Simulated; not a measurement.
# CuO: energy against volume

The task, for CuO: follow the energy without spin against volume.

Program: an electronic-structure code. Level of theory: DFT PBE+U, scalar-relativistic, plane waves, PAW. These are calculated values, not measurements.

1 further run of the same task is left out (it didn't finish). Runs told in other sessions of the task aren't counted.

## Step 1: The structure to begin with

It takes space group Cccm (No. 66, orthorhombic). Conventional cell: a = 3.982 Å, b = 4.307 Å, c = 5.156 Å, α = 90.00°, β = 90.00°, γ = 90.00°. Cu (site symmetry 2/m) has 4 O at 1.95 Å in its first shell of neighbours. Around O (site symmetry 222) lie 4 Cu at 1.95 Å.

As a file:

```cif
data_structure
_symmetry_space_group_name_H-M 'P 1'
_symmetry_Int_Tables_number 1
_cell_length_a 2.9329
_cell_length_b 2.9329
_cell_length_c 5.1559
_cell_angle_alpha 90.000
_cell_angle_beta 90.000
_cell_angle_gamma 94.493
_cell_volume 44.21
loop_
_atom_site_label
_atom_site_type_symbol
_atom_site_fract_x
_atom_site_fract_y
_atom_site_fract_z
_atom_site_occupancy
Cu1 Cu 0.00000 0.50000 0.00000 1
Cu2 Cu 0.50000 0.00000 0.50000 1
O1 O 0.50000 0.50000 0.25000 1
O2 O 0.50000 0.50000 0.75000 1
```

The structure comes from the Materials Project (structure only); it is used as listed.

## Step 2: The base run, which the others are set against

input.yaml reads:

```yaml
crystal:
  lattice:
    - [1.990968, -2.15355, 0.0]
    - [1.990968, 2.15355, 0.0]
    - [0.0, 0.0, 5.155928]
  atoms:
    - { symbol: Cu, position: [0.0, 0.5, 0.0], spin: 0.63 }
    - { symbol: Cu, position: [0.5, 0.0, 0.5], spin: 0.63 }
    - { symbol: O, position: [0.5, 0.5, 0.25], spin: 0.35 }
    - { symbol: O, position: [0.5, 0.5, 0.75], spin: 0.35 }
basis:
  ecutwfc: 420
kpoints:
  mp_grid: { grid: [14, 14, 8] }
hamiltonian:
  xc: pbe
  hubbard: { sites: [{ species: Cu, l: d, u_eff: 4.0 }] }
scf:
  occupations: { method: gaussian, width: 0.1 }
output:
  forces: true
  stress: true
  eigenvalues: true
  populations: true
  write_density: true
  write_potential: true
  elf: true
  volumetric_format: npy
magnetization:
  spin_polarized: true
```

Its results, from an earlier run: -3595.2184 eV/atom at zero smearing, pressure 3.82 GPa, largest force 0.000 eV/Å, no gap on the mesh, site moments Cu +0.58 (×2), O +0.32 (×2) μB, in 34 SCF cycles and 2.5 min.

## Step 3: V/V0 = 0.8, start: no spin polarisation

input.yaml reads:

```yaml
crystal:
  lattice:
    - [1.8482509674, -1.9991787265, 0.0]
    - [1.8482509674, 1.9991787265, 0.0]
    - [0.0, 0.0, 4.7863395663]
  atoms:
    - { symbol: Cu, position: [0.0, 0.5, 0.0] }
    - { symbol: Cu, position: [0.5, 0.0, 0.5] }
    - { symbol: O, position: [0.5, 0.5, 0.25] }
    - { symbol: O, position: [0.5, 0.5, 0.75] }
basis:
  ecutwfc: 420
kpoints:
  mp_grid: { grid: [14, 14, 8] }
hamiltonian:
  xc: pbe
  hubbard: { sites: [{ species: Cu, l: d, u_eff: 4.0 }] }
scf:
  occupations: { method: gaussian, width: 0.1 }
output:
  forces: true
  stress: true
  eigenvalues: true
```

Launch:

```
$ dft run input.yaml --threads 1 --pin off --max-ram 2560MiB --backend cpu --events-out ev --progress --plain --runs-dir out
```

The log of the run, shortened:

```text
Warning: RAYON_NUM_THREADS=1 ignored (pool sized by the plan → 1); use --threads N
Cu: projections on atomic orbitals take those of the free atom [Ne] 3s2 3p6 3d10 4s1, of charge +0.00 (hamiltonian.pseudopotentials.projection_atoms); the dataset's partial waves leave at most 2.0e-6 of an orbital's norm unspanned inside its sphere
O: projections on atomic orbitals take those of the free atom [He] 2s2 2p4, of charge +0.00 (hamiltonian.pseudopotentials.projection_atoms); the dataset's partial waves leave at most 1.9e-8 of an orbital's norm unspanned inside its sphere
[...]
Pseudopotentials: kind: paw
Pseudopotential: Cu, paw, valence charge 19, recommended cutoff 420 eV (normal), Cu.paw
Pseudopotential: O, paw, valence charge 6, recommended cutoff 420 eV (normal), O.paw
Functional definition: PBE
[...]
Crystal: 4 atoms, lattice volume = 35.371 Å³
Basis set: ecut = 420 eV, 695 PW (Γ), exchange–correlation on 40×40×64 points (8 copies of the dense FFT grid, shifted against one another)
Bands: 30, of which v1, the nominal top of the filled ones, is band 25 counted from 1 (24 counted from 0)
Symmetry: 8 space group operations
Space group: Cccm (ITA 66), of the structure as read, at distance tolerance 3.3e-5 Å
k-points: 285 of 1568
[...]
SCF iter   1: F=—  HF=-14378.688313 eV  |F-HF|=—  |Δ(HF+E_count)|=         —  Δρ=4.66e-2  dr2=2.74e-1  ethr=5.44e-4  ⟨swp⟩=1.0  Hψ=39728  notcnv=0
[...]
SCF iter  10: F=-14379.242139 eV  HF=-14379.242139 eV  |F-HF|=3.45e-9  |Δ(HF+E_count)|=   7.40e-8  Δρ=3.86e-6  dr2=5.18e-9  ethr=2.00e-10  ⟨swp⟩=6.4  Hψ=33140  notcnv=0
[...]
SCF converged after 10 iterations
Free energy (F): -14379.242139 eV
[...]
E sigma→0 (E₀):  -14379.236953 eV
Entropy (-TS):   -0.010371 eV (-2.593 meV/atom)
Fermi energy:    15.224722 eV
[...]
--- Forces (eV/Å), atoms counted from 1 ---
  atom   1  Cu     0.00000000    -0.00000000    -0.00000000
  atom   2  Cu     0.00000000     0.00000000     0.00000000
  atom   3  O     -0.00000000     0.00000000     0.00000000
  atom   4  O      0.00000000     0.00000000    -0.00000000
[...]
--- Stress (GPa, compression-positive) ---
       52.261825      -0.000000      -0.000000
       -0.000000      57.267911       0.000000
       -0.000000       0.000000      78.098823
  P = ⅓ Tr σ = 62.5429 GPa (625.429 kbar)
--- Band table (eV; the first three rows and the last of 285) ---
[...]
Occupation matrices written to <dir>
```

Run time: 27 s. Hardware: 1 thread of Arm Neoverse V1, shared host; peak memory 0.65 GiB.

Read-out: -3594.8092 eV/atom at zero smearing, pressure 62.54 GPa and no gap on the mesh. The log warns that the count of filled bands differs between k-points.

## Step 4: V/V0 = 0.86, start: no spin polarisation

input.yaml: that of step 3 with these lines changed.

```diff
@@ -2,5 +2,5 @@
   lattice:
-    - [1.8482509674, -1.9991787265, 0.0]
-    - [1.8482509674, 1.9991787265, 0.0]
-    - [0.0, 0.0, 4.7863395663]
+    - [1.8933479347, -2.0479583021, 0.0]
+    - [1.8933479347, 2.0479583021, 0.0]
+    - [0.0, 0.0, 4.9031253292]
   atoms:
@@ -23 +23,5 @@
   eigenvalues: true
+  write_density: true
+  write_potential: true
+  elf: true
+  volumetric_format: npy
```

Launch:

```
$ dft run input.yaml --threads 1 --pin off --max-ram 2560MiB --backend cpu --events-out ev --progress --plain --runs-dir out
```

The log of the run, shortened:

```text
Warning: RAYON_NUM_THREADS=1 ignored (pool sized by the plan → 1); use --threads N
Cu: projections on atomic orbitals take those of the free atom [Ne] 3s2 3p6 3d10 4s1, of charge +0.00 (hamiltonian.pseudopotentials.projection_atoms); the dataset's partial waves leave at most 2.0e-6 of an orbital's norm unspanned inside its sphere
O: projections on atomic orbitals take those of the free atom [He] 2s2 2p4, of charge +0.00 (hamiltonian.pseudopotentials.projection_atoms); the dataset's partial waves leave at most 1.9e-8 of an orbital's norm unspanned inside its sphere
[...]
[... 4 set-up lines as earlier in the session ...]
[...]
Crystal: 4 atoms, lattice volume = 38.024 Å³
[...]
SCF iter   1: F=—  HF=-14379.548131 eV  |F-HF|=—  |Δ(HF+E_count)|=         —  Δρ=5.14e-2  dr2=4.57e-1  ethr=9.04e-4  ⟨swp⟩=1.0  Hψ=39694  notcnv=0
[...]
SCF iter  10: F=-14380.056694 eV  HF=-14380.056694 eV  |F-HF|=4.45e-9  |Δ(HF+E_count)|=   7.05e-8  Δρ=3.83e-6  dr2=4.99e-9  ethr=2.00e-10  ⟨swp⟩=9.3  Hψ=53783  notcnv=0
[...]
SCF converged after 10 iterations
Free energy (F): -14380.056694 eV
[...]
E sigma→0 (E₀):  -14380.051245 eV
Entropy (-TS):   -0.010897 eV (-2.724 meV/atom)
Fermi energy:    13.566909 eV
[...]
--- Forces (eV/Å), atoms counted from 1 ---
  atom   1  Cu    -0.00000000    -0.00000000    -0.00000000
  atom   2  Cu    -0.00000000     0.00000000     0.00000000
  atom   3  O      0.00000000     0.00000000     0.00000000
  atom   4  O      0.00000000    -0.00000000    -0.00000000
[...]
--- Stress (GPa, compression-positive) ---
       31.453918      -0.000000      -0.000000
       -0.000000      34.077903      -0.000000
       -0.000000      -0.000000      46.440335
  P = ⅓ Tr σ = 37.3241 GPa (373.241 kbar)
--- Band table (eV; the first three rows and the last of 285) ---
[...]
Occupation matrices written to <dir>
```

Wall time 32 s (1 thread of Arm Neoverse V1, shared host); peak memory 0.66 GiB.

Axes a, b and c in the maps are those of this run's conventional cell (a, b, c = 3.787, 4.096, 4.903 Å).

Density in a lattice plane of the grid's cell (edges 3.79 and 4.90 Å, at 0.000 of the third edge), which holds O.

Ten even steps from ' ' (0.06 e/Å³) to '@' (7.70 e/Å³):
```
                                    
                ......              
            ..::--==--::..          
            ..==**%%**==..          
            ::++%%@@%%++::          
            ..==**%%**==..          
            ..::--==--::..          
                ......              
                                    
                                    
                                    
                ......              
            ..::--==--::..          
            ..==**%%**==..          
            ::++%%@@%%++::          
            ..==**%%**==..          
            ..::--==--::..          
                ......              
                                    
                                    
```
Columns run along the first of these edges and rows up along the second, over one cell in 18 and 20 even steps from the bottom left corner. Atoms in the plane (fractional): O at (0.50, 0.25), O at (0.50, 0.75).

ELF in the same plane.

Values, 12 rows by 10 columns:
```
0.11 0.13 0.12 0.16 0.42 0.58 0.42 0.16 0.12 0.13
0.07 0.09 0.17 0.59 0.81 0.74 0.81 0.59 0.17 0.09
0.05 0.06 0.25 0.75 0.71 0.24 0.71 0.75 0.25 0.06
0.07 0.09 0.17 0.59 0.81 0.74 0.81 0.59 0.17 0.09
0.11 0.13 0.12 0.16 0.42 0.57 0.42 0.16 0.12 0.13
0.11 0.14 0.15 0.12 0.09 0.09 0.09 0.12 0.15 0.14
0.11 0.13 0.12 0.16 0.42 0.57 0.42 0.16 0.12 0.13
0.07 0.09 0.17 0.59 0.81 0.74 0.81 0.59 0.17 0.09
0.05 0.06 0.25 0.75 0.71 0.24 0.71 0.75 0.25 0.06
0.07 0.09 0.17 0.59 0.81 0.74 0.81 0.59 0.17 0.09
0.11 0.13 0.12 0.16 0.42 0.58 0.42 0.16 0.12 0.13
0.11 0.14 0.15 0.12 0.10 0.10 0.10 0.12 0.15 0.14
```
Columns run along the first of these edges and rows up along the second, over one cell in 10 and 12 even steps from the bottom left corner. Atoms in the plane (fractional): O at (0.50, 0.25), O at (0.50, 0.75).

Both are smooth fields of the valence electrons: close to the nuclei they are not physical.

Maxima of ELF outside the ion cores: 0.84 in the shell around O, 0.6 Å from O.

This run gives -3595.0128 eV/atom at zero smearing, pressure 37.32 GPa and no gap on the mesh. The log warns that the count of filled bands differs between k-points.

## Step 5: V/V0 = 0.92, start: no spin polarisation

input.yaml: that of step 4 with these lines changed.

```diff
@@ -2,5 +2,5 @@
   lattice:
-    - [1.8933479347, -2.0479583021, 0.0]
-    - [1.8933479347, 2.0479583021, 0.0]
-    - [0.0, 0.0, 4.9031253292]
+    - [1.9363932302, -2.0945186667, 0.0]
+    - [1.9363932302, 2.0945186667, 0.0]
+    - [0.0, 0.0, 5.0145979616]
   atoms:
@@ -23,5 +23 @@
   eigenvalues: true
-  write_density: true
-  write_potential: true
-  elf: true
-  volumetric_format: npy
```

Launch:

```
$ dft run input.yaml --threads 1 --pin off --max-ram 2560MiB --backend cpu --events-out ev --progress --plain --runs-dir out
```

The log of the run, shortened:

```text
Warning: RAYON_NUM_THREADS=1 ignored (pool sized by the plan → 1); use --threads N
Cu: projections on atomic orbitals take those of the free atom [Ne] 3s2 3p6 3d10 4s1, of charge +0.00 (hamiltonian.pseudopotentials.projection_atoms); the dataset's partial waves leave at most 2.0e-6 of an orbital's norm unspanned inside its sphere
O: projections on atomic orbitals take those of the free atom [He] 2s2 2p4, of charge +0.00 (hamiltonian.pseudopotentials.projection_atoms); the dataset's partial waves leave at most 1.9e-8 of an orbital's norm unspanned inside its sphere
[...]
[... 4 set-up lines as earlier in the session ...]
[...]
Crystal: 4 atoms, lattice volume = 40.677 Å³
[...]
SCF iter   1: F=—  HF=-14380.091782 eV  |F-HF|=—  |Δ(HF+E_count)|=         —  Δρ=5.93e-2  dr2=7.96e-1  ethr=1.58e-3  ⟨swp⟩=1.0  Hψ=39873  notcnv=0
[...]
SCF iter  10: F=-14380.518684 eV  HF=-14380.518684 eV  |F-HF|=5.61e-9  |Δ(HF+E_count)|=   6.96e-8  Δρ=3.91e-6  dr2=5.54e-9  ethr=2.00e-10  ⟨swp⟩=6.3  Hψ=33316  notcnv=0
[...]
SCF converged after 10 iterations
Free energy (F): -14380.518684 eV
[...]
E sigma→0 (E₀):  -14380.512965 eV
Entropy (-TS):   -0.011438 eV (-2.860 meV/atom)
Fermi energy:    12.128306 eV
[...]
--- Forces (eV/Å), atoms counted from 1 ---
  atom   1  Cu     0.00000000     0.00000000     0.00000000
  atom   2  Cu    -0.00000000     0.00000000     0.00000000
  atom   3  O      0.00000000     0.00000000    -0.00000000
  atom   4  O      0.00000000     0.00000000     0.00000000
[...]
--- Stress (GPa, compression-positive) ---
       16.751973       0.000000       0.000000
        0.000000      17.718339       0.000000
        0.000000       0.000000      24.024369
  P = ⅓ Tr σ = 19.4982 GPa (194.982 kbar)
--- Band table (eV; the first three rows and the last of 285) ---
[...]
Occupation matrices written to <dir>
```

Run time: 30 s. Hardware: 1 thread of Arm Neoverse V1, shared host; peak memory 0.69 GiB.

Result: -3595.1282 eV/atom at zero smearing, pressure 19.50 GPa and no gap on the mesh. The log warns that the count of filled bands differs between k-points.

(Continued in part 2 of 2.)
